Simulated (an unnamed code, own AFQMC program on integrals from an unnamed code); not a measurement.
**ZrGe (singlet): AFQMC on the coupled-cluster ladder at distance Zr1–Ge2 = 3.345 Å, def2-SVP**

Aim: compute ZrGe (singlet) with auxiliary-field quantum Monte Carlo on the same integrals as coupled cluster, and set the energies side by side.

Program: unnamed code, Gaussian basis, and an in-house AFQMC program on its integrals; all values are calculated. Level of theory: def2-SVP, frozen cores. These are calculated values, not measurements.

Plan: PBE (unrestricted); r2SCAN (unrestricted); PBE0 (unrestricted); B3LYP (unrestricted); wB97M-V (unrestricted); B2PLYP (unrestricted); CCSD(T) on RHF; CCSDT(Q) on RHF; Phaseless AFQMC, CISD trial on RHF; UHF; CCSD(T) on UHF; CCSDT(Q) on UHF; Phaseless AFQMC, CISD trial on UHF.

9 further runs of the same task are left out: 9 that didn't finish.

## 1. What is computed

The geometry derives from a PBE0/def2-TZVP stationary point (not a proven minimum). One bond is set to the value named and the two fragments are kept rigid. No spin-orbit coupling is included. Elements past krypton take def2 core potentials. The filled d shell of Ge may be among the frozen orbitals whatever the setting's name suggests; the logs give the count.

2 atoms, charge 0, spin multiplicity 1.

Atoms are counted from 1 here; the program's logs count them from 0.

No contacts short enough for the rule that draws bonds.

As a file:

```xyz
2

Zr    0.0000    0.0000    0.0000
Ge    0.0000    0.0000    3.3450
```

## 2. PBE (unrestricted)

in.yaml reads:

```yaml
crystal:
  periodic: [false, false, false]
  atoms:
    - {symbol: Zr, position_ang: [0.000000, 0.000000, 0.000000]}
    - {symbol: Ge, position_ang: [0.000000, 0.000000, 3.345000]}
basis:
  gaussian: {orbitals: def2-SVP}
magnetization: {spin_polarized: true, initial_magnetization: 0}
hamiltonian: {xc: {name: PBE}}
output: {orbitals: {seedname: orbitals}}
```

The run is started by

```sh
dft run in.yaml --threads 1 --pin off --events-out ev --progress --plain --max-ram 1382MiB
```

Standard output, cut to the lines that bear on the results:

```text
Functional definition: PBE
  name "PBE"
  cite "Perdew, Burke & Ernzerhof, Phys. Rev. Lett. 77, 3865 (1996) doi:10.1103/PhysRevLett.77.3865"
  parent pbe
[...]
629 factors; their error is unknown
[...]
mean field -57777.72486008 eV, -2123.2922254594 hartree, gradient 4.6e-6 eV, S^2 2.089270; 32 other end points of the search recorded, 0 dependent functions left out
reference -57777.72489538 eV, -2123.2922267568 hartree; 22, 22 occupied and 41, 41 virtual orbitals, 629 factors
Total energy: -57777.72489538 eV, -2123.2922267568 hartree
```

It took 40 s on 1 thread of AMD EPYC 9R45 (Zen 5), shared host.

From the report: ⟨S²⟩ of the determinant 2.089 (pure singlet: 0.00). The determinant is far from a pure spin state, so its energy mixes those of several spin states (harmless only where they are near-degenerate, as at dissociation).

## 3. r2SCAN (unrestricted)

Edit in.yaml of step 2 so:

```diff
@@ -8,3 +8,2 @@
 magnetization: {spin_polarized: true, initial_magnetization: 0}
-hamiltonian: {xc: {name: PBE}}
-output: {orbitals: {seedname: orbitals}}
+hamiltonian: {xc: {name: r2SCAN}}
```

Launched as before.

Standard output, cut to the lines that bear on the results:

```text
Functional definition: r2SCAN
  name "r2SCAN"
  cite "Furness, Kaplan, Ning, Perdew & Sun, J. Phys. Chem. Lett. 11, 8208 (2020) doi:10.1021/acs.jpclett.0c02405"
  cite "Furness, Kaplan, Ning, Perdew & Sun, J. Phys. Chem. Lett. 11, 9248 (2020) doi:10.1021/acs.jpclett.0c03077"
  parent r2scan
[...]
629 factors; their error is unknown
[...]
mean field -57786.30256594 eV, -2123.6074503356 hartree, gradient 7.2e-6 eV, S^2 2.328177; 37 other end points of the search recorded, 0 dependent functions left out
reference -57786.30259638 eV, -2123.6074514541 hartree; 22, 22 occupied and 41, 41 virtual orbitals, 629 factors
Total energy: -57786.30259638 eV, -2123.6074514541 hartree
```

Wall time 1.8 min (1 thread of AMD EPYC 9R45 (Zen 5), shared host).

From the report: ⟨S²⟩ of the determinant 2.328 (pure singlet: 0.00). The determinant is far from a pure spin state, so its energy mixes those of several spin states (harmless only where they are near-degenerate, as at dissociation).

## 4. PBE0 (unrestricted)

Edit in.yaml of step 3 so:

```diff
@@ -8,2 +8,3 @@
 magnetization: {spin_polarized: true, initial_magnetization: 0}
-hamiltonian: {xc: {name: r2SCAN}}
+hamiltonian: {xc: {name: PBE0}}
+output: {orbitals: {seedname: orbitals}}
```

The command is unchanged.

Standard output, cut to the lines that bear on the results:

```text
Functional definition: PBE0
  name "PBE0"
  cite "Adamo & Barone, J. Chem. Phys. 110, 6158 (1999) doi:10.1063/1.478522"
  cite "Perdew, Burke & Ernzerhof, Phys. Rev. Lett. 77, 3865 (1996) doi:10.1103/PhysRevLett.77.3865"
  parent pbe
[...]
643 factors; integrals over basis functions are off by at most 2.8e-4 eV
[...]
mean field -57778.39292798 eV, -2123.3167765017 hartree, gradient 3.6e-6 eV, S^2 2.295987; 19 other end points of the search recorded, 0 dependent functions left out
reference -57778.39295500 eV, -2123.3167774949 hartree; 22, 22 occupied and 41, 41 virtual orbitals, 643 factors
Total energy: -57778.39295500 eV, -2123.3167774949 hartree
```

It took 35 s on 1 thread of AMD EPYC 9R45 (Zen 5), shared host.

From the report: ⟨S²⟩ of the determinant 2.296 (pure singlet: 0.00). The determinant is far from a pure spin state, so its energy mixes those of several spin states (harmless only where they are near-degenerate, as at dissociation).

## 5. B3LYP (unrestricted)

Edit in.yaml of step 4 so:

```diff
@@ -8,3 +8,2 @@
 magnetization: {spin_polarized: true, initial_magnetization: 0}
-hamiltonian: {xc: {name: PBE0}}
-output: {orbitals: {seedname: orbitals}}
+hamiltonian: {xc: {name: B3LYP}}
```

The command is unchanged.

Standard output, cut to the lines that bear on the results:

```text
Functional definition: B3LYP
  name "B3LYP"
  cite "Stephens, Devlin, Chabalowski & Frisch, J. Phys. Chem. 98, 11623 (1994) doi:10.1021/j100096a001"
  cite "Becke, Phys. Rev. A 38, 3098 (1988) doi:10.1103/PhysRevA.38.3098"
  cite "Lee, Yang & Parr, Phys. Rev. B 37, 785 (1988) doi:10.1103/PhysRevB.37.785"
  cite "Vosko, Wilk & Nusair, Can. J. Phys. 58, 1200 (1980) doi:10.1139/p80-159"
[...]
643 factors; integrals over basis functions are off by at most 2.8e-4 eV
[...]
mean field -57787.61620810 eV, -2123.6557257945 hartree, gradient 4.8e-6 eV, S^2 2.109466; 32 other end points of the search recorded, 0 dependent functions left out
reference -57787.61639703 eV, -2123.6557327376 hartree; 22, 22 occupied and 41, 41 virtual orbitals, 643 factors
Total energy: -57787.61639703 eV, -2123.6557327376 hartree
```

Wall time 54 s (1 thread of AMD EPYC 9R45 (Zen 5), shared host).

From the report: ⟨S²⟩ of the determinant 2.109 (pure singlet: 0.00). The determinant is far from a pure spin state, so its energy mixes those of several spin states (harmless only where they are near-degenerate, as at dissociation).

## 6. wB97M-V (unrestricted)

Edit in.yaml of step 5 so:

```diff
@@ -8,2 +8,3 @@
 magnetization: {spin_polarized: true, initial_magnetization: 0}
-hamiltonian: {xc: {name: B3LYP}}
+hamiltonian: {xc: {name: wB97M-V}}
+output: {orbitals: {seedname: orbitals}}
```

Launched as before.

Standard output, cut to the lines that bear on the results:

```text
Functional definition: wB97M-V
  name "wB97M-V"
  cite "Mardirossian & Head-Gordon, J. Chem. Phys. 144, 214110 (2016) doi:10.1063/1.4952647"
  cite "Becke, J. Chem. Phys. 107, 8554 (1997) doi:10.1063/1.475007"
  cite "Vydrov & Van Voorhis, J. Chem. Phys. 133, 244103 (2010) doi:10.1063/1.3521275"
  # Of w^i u^j: cxij and so on, Table III.
[...]
  gx(w, u) = 1 - cx + cx01*u + cx10*w
  gss(w, u) = css00 + css04*u^4 + css10*w + css20*w^2 + css43*w^4*u^3
  gos(w, u) = cos00 + cos10*w + (cos20 + cos21*u)*w^2 + (cos60 + cos61*u)*w^6
[...]
      + integral(e_c_pw_mod_opposite_spin*gos(b97_w_opposite, b97_u_opposite)) + vv10(b, c)
643 factors; integrals over basis functions are off by at most 2.8e-4 eV
169 factors; integrals over basis functions are off by at most 6.3e-5 eV
[...]
mean field -57780.25424213 eV, -2123.3851785353 hartree, gradient 3.5e-6 eV, S^2 2.170294; 13 other end points of the search recorded, 0 dependent functions left out
reference -57780.25427812 eV, -2123.3851798578 hartree; 22, 22 occupied and 41, 41 virtual orbitals, 643 factors
Total energy: -57780.25427812 eV, -2123.3851798578 hartree
```

Run time: 3.1 min. Hardware: 1 thread of AMD EPYC 9R45 (Zen 5), shared host; peak memory 0.39 GiB.

From the report: ⟨S²⟩ of the determinant 2.170 (pure singlet: 0.00). The determinant is far from a pure spin state, so its energy mixes those of several spin states (harmless only where they are near-degenerate, as at dissociation).

## 7. B2PLYP (unrestricted)

Edit in.yaml of step 6 so:

```diff
@@ -8,3 +8,3 @@
 magnetization: {spin_polarized: true, initial_magnetization: 0}
-hamiltonian: {xc: {name: wB97M-V}}
-output: {orbitals: {seedname: orbitals}}
+hamiltonian: {xc: {name: B2PLYP}}
+correlation: {electrons: outside_noble_gas}
```

Launched as before.

Standard output, cut to the lines that bear on the results:

```text
Functional definition: B2PLYP
  name "B2PLYP"
  cite "Grimme, J. Chem. Phys. 124, 034108 (2006) doi:10.1063/1.2148954"
  cite "Becke, Phys. Rev. A 38, 3098 (1988) doi:10.1103/PhysRevA.38.3098"
  cite "Lee, Yang & Parr, Phys. Rev. B 37, 785 (1988) doi:10.1103/PhysRevB.37.785"
[...]
643 factors; integrals over basis functions are off by at most 2.8e-4 eV
[...]
mean field -57769.23456011 eV, -2122.9802126906 hartree, gradient 5.0e-9 eV, S^2 2.518041; 17 other end points of the search recorded, 0 dependent functions left out
18 core orbitals not correlated: weight in the atoms' cores, before any rotation towards them, 1.000 or more for the frozen orbitals, at most 0.000 for the correlated occupied ones
reference -57769.23467876 eV, -2122.9802170508 hartree; 4, 4 occupied and 41, 41 virtual orbitals, 643 factors
second order -2.92074261 eV of doubles, -0.00000000 eV of singles
Total energy: -57770.02327927 eV, -2123.0091975848 hartree
```

It took 58 s on 1 thread of AMD EPYC 9R45 (Zen 5), shared host.

From the report: ⟨S²⟩ of the determinant 2.518 (pure singlet: 0.00). The determinant is far from a pure spin state, so its energy mixes those of several spin states (harmless only where they are near-degenerate, as at dissociation).

## 8. CCSD(T) on RHF

in.yaml reads:

```yaml
crystal:
  periodic: [false, false, false]
  atoms:
    - {symbol: Zr, position_ang: [0.000000, 0.000000, 0.000000]}
    - {symbol: Ge, position_ang: [0.000000, 0.000000, 3.345000]}
basis:
  gaussian: {orbitals: def2-SVP}
magnetization: {spin_polarized: false}
correlation: {method: ccsd_t, electrons: outside_noble_gas, hamiltonian_folder: ham}
```

Same command.

Standard output, cut to the lines that bear on the results:

```text
Functional definition: HF
  name "HF"
  cite "Fock, Z. Phys. 61, 126 (1930) doi:10.1007/BF01340294"
  parent pbe
[...]
643 factors; integrals over basis functions are off by at most 2.8e-4 eV
[...]
mean field -57726.09784968 eV, -2121.3949678212 hartree, gradient 1.7e-6 eV, S^2 0.000000; 37 other end points of the search recorded, 0 dependent functions left out; unrestricted orbitals would lower it
[...]
determinant -57726.09784968 eV, -2121.3949678212 hartree, with singles and doubles -57730.84431745 eV, -2121.5693972945 hartree
determinant -57725.87896174 eV, -2121.3869238378 hartree, with singles and doubles -57730.26520502 eV, -2121.5481153052 hartree
determinant -57725.87830763 eV, -2121.3868997999 hartree, with singles and doubles -57730.26541791 eV, -2121.5481231287 hartree
[...]
determinant -57725.86461187 eV, -2121.3863964899 hartree, with singles and doubles -57731.22139564 eV, -2121.5832546625 hartree
determinant -57725.48144455 eV, -2121.3723153504 hartree, with singles and doubles -57731.21027571 eV, -2121.5828460125 hartree
determinant -57724.34909965 eV, -2121.3307024430 hartree, with singles and doubles -57731.10014716 eV, -2121.5787988631 hartree
[...]
unrestricted determinant -57729.71507921 eV, -2121.5278985545 hartree, S^2 2.7939
18 core orbitals not correlated: weight in the atoms' cores, before any rotation towards them, 1.000 or more for the frozen orbitals, at most 0.000 for the correlated occupied ones
reference -57725.48144453 eV, -2121.3723153498 hartree; 4, 4 occupied and 41, 41 virtual orbitals, 643 factors
second order -5.12634444 eV of doubles, -0.00000000 eV of singles
cycle   1  -5.72883701 eV  change   -5.8e-6 eV  update   7.2e-6
[...]
cycle   4  -5.72884610 eV  change   -1.3e-6 eV  update   2.7e-6
perturbative correction -0.70105756 eV, -0.0257633902 hartree
Total energy: -57731.91134819 eV, -2121.6086099511 hartree
```

Run time: 30 s. Hardware: 1 thread of AMD EPYC 9R45 (Zen 5), shared host.

From the report: correlation -6.4299 eV; T1 0.079; largest double amplitude 0.30.

This run also writes the integrals to the folder ham.

## 9. CCSDT(Q) on RHF

Edit in.yaml of step 8 so:

```diff
@@ -8,2 +8,2 @@
 magnetization: {spin_polarized: false}
-correlation: {method: ccsd_t, electrons: outside_noble_gas, hamiltonian_folder: ham}
+correlation: {method: ccsdt_q, electrons: outside_noble_gas}
```

Same command.

Standard output, cut to the lines that bear on the results:

```text
Functional definition: HF
  name "HF"
  cite "Fock, Z. Phys. 61, 126 (1930) doi:10.1007/BF01340294"
  parent pbe
[...]
1033 factors; integrals over basis functions are off by at most 1.7e-7 eV
[...]
mean field -57726.09785590 eV, -2121.3949680497 hartree, gradient 4.9e-11 eV, S^2 0.000000; 45 other end points of the search recorded, 0 dependent functions left out; unrestricted orbitals would lower it
[...]
determinant -57726.09785590 eV, -2121.3949680497 hartree, with singles and doubles -57730.84432172 eV, -2121.5693974513 hartree
determinant -57726.09785587 eV, -2121.3949680488 hartree, with singles and doubles -57730.84419213 eV, -2121.5693926891 hartree
determinant -57725.90327833 eV, -2121.3878174562 hartree, with singles and doubles -57730.40026450 eV, -2121.5530786498 hartree
[...]
determinant -57725.86461840 eV, -2121.3863967299 hartree, with singles and doubles -57731.22140539 eV, -2121.5832550206 hartree
determinant -57725.48144469 eV, -2121.3723153556 hartree, with singles and doubles -57731.21027998 eV, -2121.5828461694 hartree
determinant -57724.34911319 eV, -2121.3307029405 hartree, with singles and doubles -57731.10015313 eV, -2121.5787990825 hartree
[...]
unrestricted determinant -57729.71508901 eV, -2121.5278989146 hartree, S^2 2.7939
18 core orbitals not correlated: weight in the atoms' cores, before any rotation towards them, 1.000 or more for the frozen orbitals, at most 0.000 for the correlated occupied ones
reference -57725.48144469 eV, -2121.3723153556 hartree; 4, 4 occupied and 41, 41 virtual orbitals, 1033 factors
second order -5.12637695 eV of doubles, -0.00000000 eV of singles
cycle   1  -4.74008403 eV  change    3.9e-1 eV  update   3.0e-1
[...]
cycle  61  -6.45768954 eV  change    9.7e-8 eV  update   5.0e-7
perturbative correction -0.14798284 eV, -0.0054382691 hartree
Total energy: -57732.08711707 eV, -2121.6150693381 hartree
```

Wall time 48 s (1 thread of AMD EPYC 9R45 (Zen 5), shared host); peak memory 0.26 GiB.

From the report: correlation -6.6057 eV; T1 0.080; largest double amplitude 0.37.

## 10. Phaseless AFQMC, CISD trial on RHF

It reads the integrals that the CCSD(T) run on this determinant wrote.

The run is started by

```sh
afqmc ham --method phaseless --trial cisd --walkers 60 --populations 1 --least-time 40 --time-step 0.005 --steps-per-block 50 --equilibration-blocks 40 --max-blocks 300 --target-error 0.00068 --factor-cut 1e-05 --seed 7614 --release-times 0.24,0.6,1.2,2,3,4.2 --release-step 0.04 --release-every 4 --taylor-order 6
```

Standard output:

```text
orbitals 45  electrons 4 4  factors 360 of 643
reference energy -2121.37231535 Eh
CCSD correlation -0.21053122 Eh in 27 cycles, weight of the determinant in the CISD state 0.6393
energy of the start -2121.582847 Eh
 block  time / (1/Eh)  mean weight  energy / Eh
     1     0.250  1.0000  -2121.579336
     2     0.500  1.0004  -2121.578726
     3     0.750  0.9994  -2121.579167
     4     1.000  0.9989  -2121.580162
     5     1.250  0.9995  -2121.580251
     6     1.500  0.9999  -2121.583582
     7     1.750  0.9992  -2121.586181
     8     2.000  0.9999  -2121.583351
     9     2.250  1.0004  -2121.584527
    10     2.500  0.9998  -2121.584741
    17     4.250  1.0001  -2121.595791
    25     6.250  1.0003  -2121.593590
    33     8.250  1.0009  -2121.609875
    41    10.250  0.9993  -2121.618020
    49    12.250  1.0007  -2121.609989
    57    14.250  0.9994  -2121.597645
    65    16.250  1.0017  -2121.580573
    73    18.250  0.9989  -2121.604667
    81    20.250  0.9987  -2121.600327
    89    22.250  1.0000  -2121.603007
    97    24.250  0.9969  -2121.576376
   105    26.250  0.9989  -2121.593937
   113    28.250  1.0003  -2121.583165
   121    30.250  1.0026  -2121.581957
   129    32.250  0.9991  -2121.588841
   137    34.250  1.0007  -2121.607838
   145    36.250  0.9978  -2121.593982
   153    38.250  1.0027  -2121.584032
   161    40.250  1.0005  -2121.578220
   169    42.250  1.0004  -2121.594029
   177    44.250  1.0012  -2121.602672
   185    46.250  0.9990  -2121.612604
   193    48.250  1.0018  -2121.594982
   201    50.250  1.0008  -2121.592638
   209    52.250  0.9996  -2121.599159
   217    54.250  1.0017  -2121.603272
   225    56.250  1.0005  -2121.573552
   233    58.250  1.0012  -2121.601806
   241    60.250  1.0017  -2121.591986
   249    62.250  1.0003  -2121.596060
   257    64.250  1.0026  -2121.591149
   265    66.250  1.0000  -2121.587374
   273    68.250  0.9999  -2121.602759
   281    70.250  0.9991  -2121.596059
   289    72.250  1.0025  -2121.604888
   297    74.250  1.0008  -2121.591498
   305    76.250  0.9956  -2121.603702
   313    78.250  0.9990  -2121.588829
   321    80.250  0.9825  -2121.602058
   329    82.250  1.0003  -2121.611170
   337    84.250  0.9988  -2121.594633
blocks merged  error / Eh  count
     1  0.000664  300
     2  0.000820  150
     4  0.001022  75
     8  0.001116  37
    16  0.001171  18
    32  0.001159  9
released: time / (1/Eh)  energy / Eh  error  mean overlap
  0.24  -2121.597470  0.001491  1.0034
  0.60  -2121.598262  0.001507  1.0099
  1.20  -2121.604968  0.002356  0.9950
  2.00  -2121.612793  0.005248  1.0033
  3.00  -2121.611211  0.006808  1.0204
  4.20  -2121.617243  0.011312  1.0087
energy -2121.596322 +/- 0.001171 Eh
```

Energy -57731.5770 ± 0.0319 eV. Caveats: constraint bias not in the error; error above the target.

## 11. UHF

in.yaml reads:

```yaml
crystal:
  periodic: [false, false, false]
  atoms:
    - {symbol: Zr, position_ang: [0.000000, 0.000000, 0.000000]}
    - {symbol: Ge, position_ang: [0.000000, 0.000000, 3.345000]}
basis:
  gaussian: {orbitals: def2-SVP}
magnetization: {spin_polarized: true, initial_magnetization: 0}
hamiltonian: {xc: hf}
output: {orbitals: {seedname: orbitals}}
```

The run is started by

```sh
dft run in.yaml --threads 1 --pin off --events-out ev --progress --plain --max-ram 1382MiB
```

Standard output, cut to the lines that bear on the results:

```text
Functional definition: HF
  name "HF"
  cite "Fock, Z. Phys. 61, 126 (1930) doi:10.1007/BF01340294"
  parent pbe
[...]
643 factors; integrals over basis functions are off by at most 2.8e-4 eV
[...]
mean field -57729.71507923 eV, -2121.5278985554 hartree, gradient 7.1e-6 eV, S^2 2.793895; 21 other end points of the search recorded, 0 dependent functions left out
reference -57729.71507923 eV, -2121.5278985554 hartree; 22, 22 occupied and 41, 41 virtual orbitals, 643 factors
Total energy: -57729.71507923 eV, -2121.5278985554 hartree
```

Run time: 13 s. Hardware: 1 thread of AMD EPYC 9R45 (Zen 5), shared host.

From the report: ⟨S²⟩ of the determinant 2.794 (pure singlet: 0.00). The determinant is far from a pure spin state, so its energy mixes those of several spin states (harmless only where they are near-degenerate, as at dissociation).

## 12. CCSD(T) on UHF

Edit in.yaml of step 11 so:

```diff
@@ -8,3 +8,2 @@
 magnetization: {spin_polarized: true, initial_magnetization: 0}
-hamiltonian: {xc: hf}
-output: {orbitals: {seedname: orbitals}}
+correlation: {method: ccsd_t, electrons: outside_noble_gas, hamiltonian_folder: ham}
```

Launched as before.

Standard output, cut to the lines that bear on the results:

```text
Functional definition: HF
  name "HF"
  cite "Fock, Z. Phys. 61, 126 (1930) doi:10.1007/BF01340294"
  parent pbe
[...]
643 factors; integrals over basis functions are off by at most 2.8e-4 eV
[...]
mean field -57729.71507923 eV, -2121.5278985554 hartree, gradient 1.3e-6 eV, S^2 2.793895; 49 other end points of the search recorded, 0 dependent functions left out
determinant -57729.71507923 eV, -2121.5278985554 hartree, with singles and doubles -57732.34135231 eV, -2121.6244123111 hartree
determinant -57729.70367579 eV, -2121.5274794867 hartree, with singles and doubles -57732.34185855 eV, -2121.6244309150 hartree
determinant -57729.67878241 eV, -2121.5265646718 hartree, with singles and doubles -57732.36438436 eV, -2121.6252587233 hartree
determinant -57729.53363461 eV, -2121.5212305885 hartree, with singles and doubles -57732.24856219 eV, -2121.6210023368 hartree
[...]
determinant -57729.67878241 eV, -2121.5265646718 hartree, with singles and doubles -57732.38326218 eV, -2121.6259524704 hartree
determinant -57729.53363461 eV, -2121.5212305885 hartree, with singles and doubles -57732.28410258 eV, -2121.6223084221 hartree
determinant -57728.90069089 eV, -2121.4979703360 hartree, with singles and doubles -57732.17983064 eV, -2121.6184764991 hartree
determinant -57728.71674222 eV, -2121.4912103471 hartree, with singles and doubles -57731.87691849 eV, -2121.6073446827 hartree
18 core orbitals not correlated: weight in the atoms' cores, before any rotation towards them, 0.999 or more for the frozen orbitals, at most 0.000 for the correlated occupied ones
reference -57729.67878241 eV, -2121.5265646717 hartree; 4, 4 occupied and 41, 41 virtual orbitals, 643 factors
second order -1.98466440 eV of doubles, -0.00000000 eV of singles
cycle   1  -2.70447627 eV  change    3.5e-6 eV  update   4.0e-6
perturbative correction -0.14517530 eV, -0.0053350939 hartree
Total energy: -57732.52843397 eV, -2121.6312874352 hartree
```

Run time: 66 s. Hardware: 1 thread of AMD EPYC 9R45 (Zen 5), shared host.

From the report: ⟨S²⟩ of the determinant 2.758 (pure singlet: 0.00); correlation -2.8497 eV; T1 0.067; largest double amplitude 0.11. The determinant is far from a pure spin state, so its energy mixes those of several spin states (harmless only where they are near-degenerate, as at dissociation).

This run also writes the integrals to the folder ham.

[end of part 1 of 2]
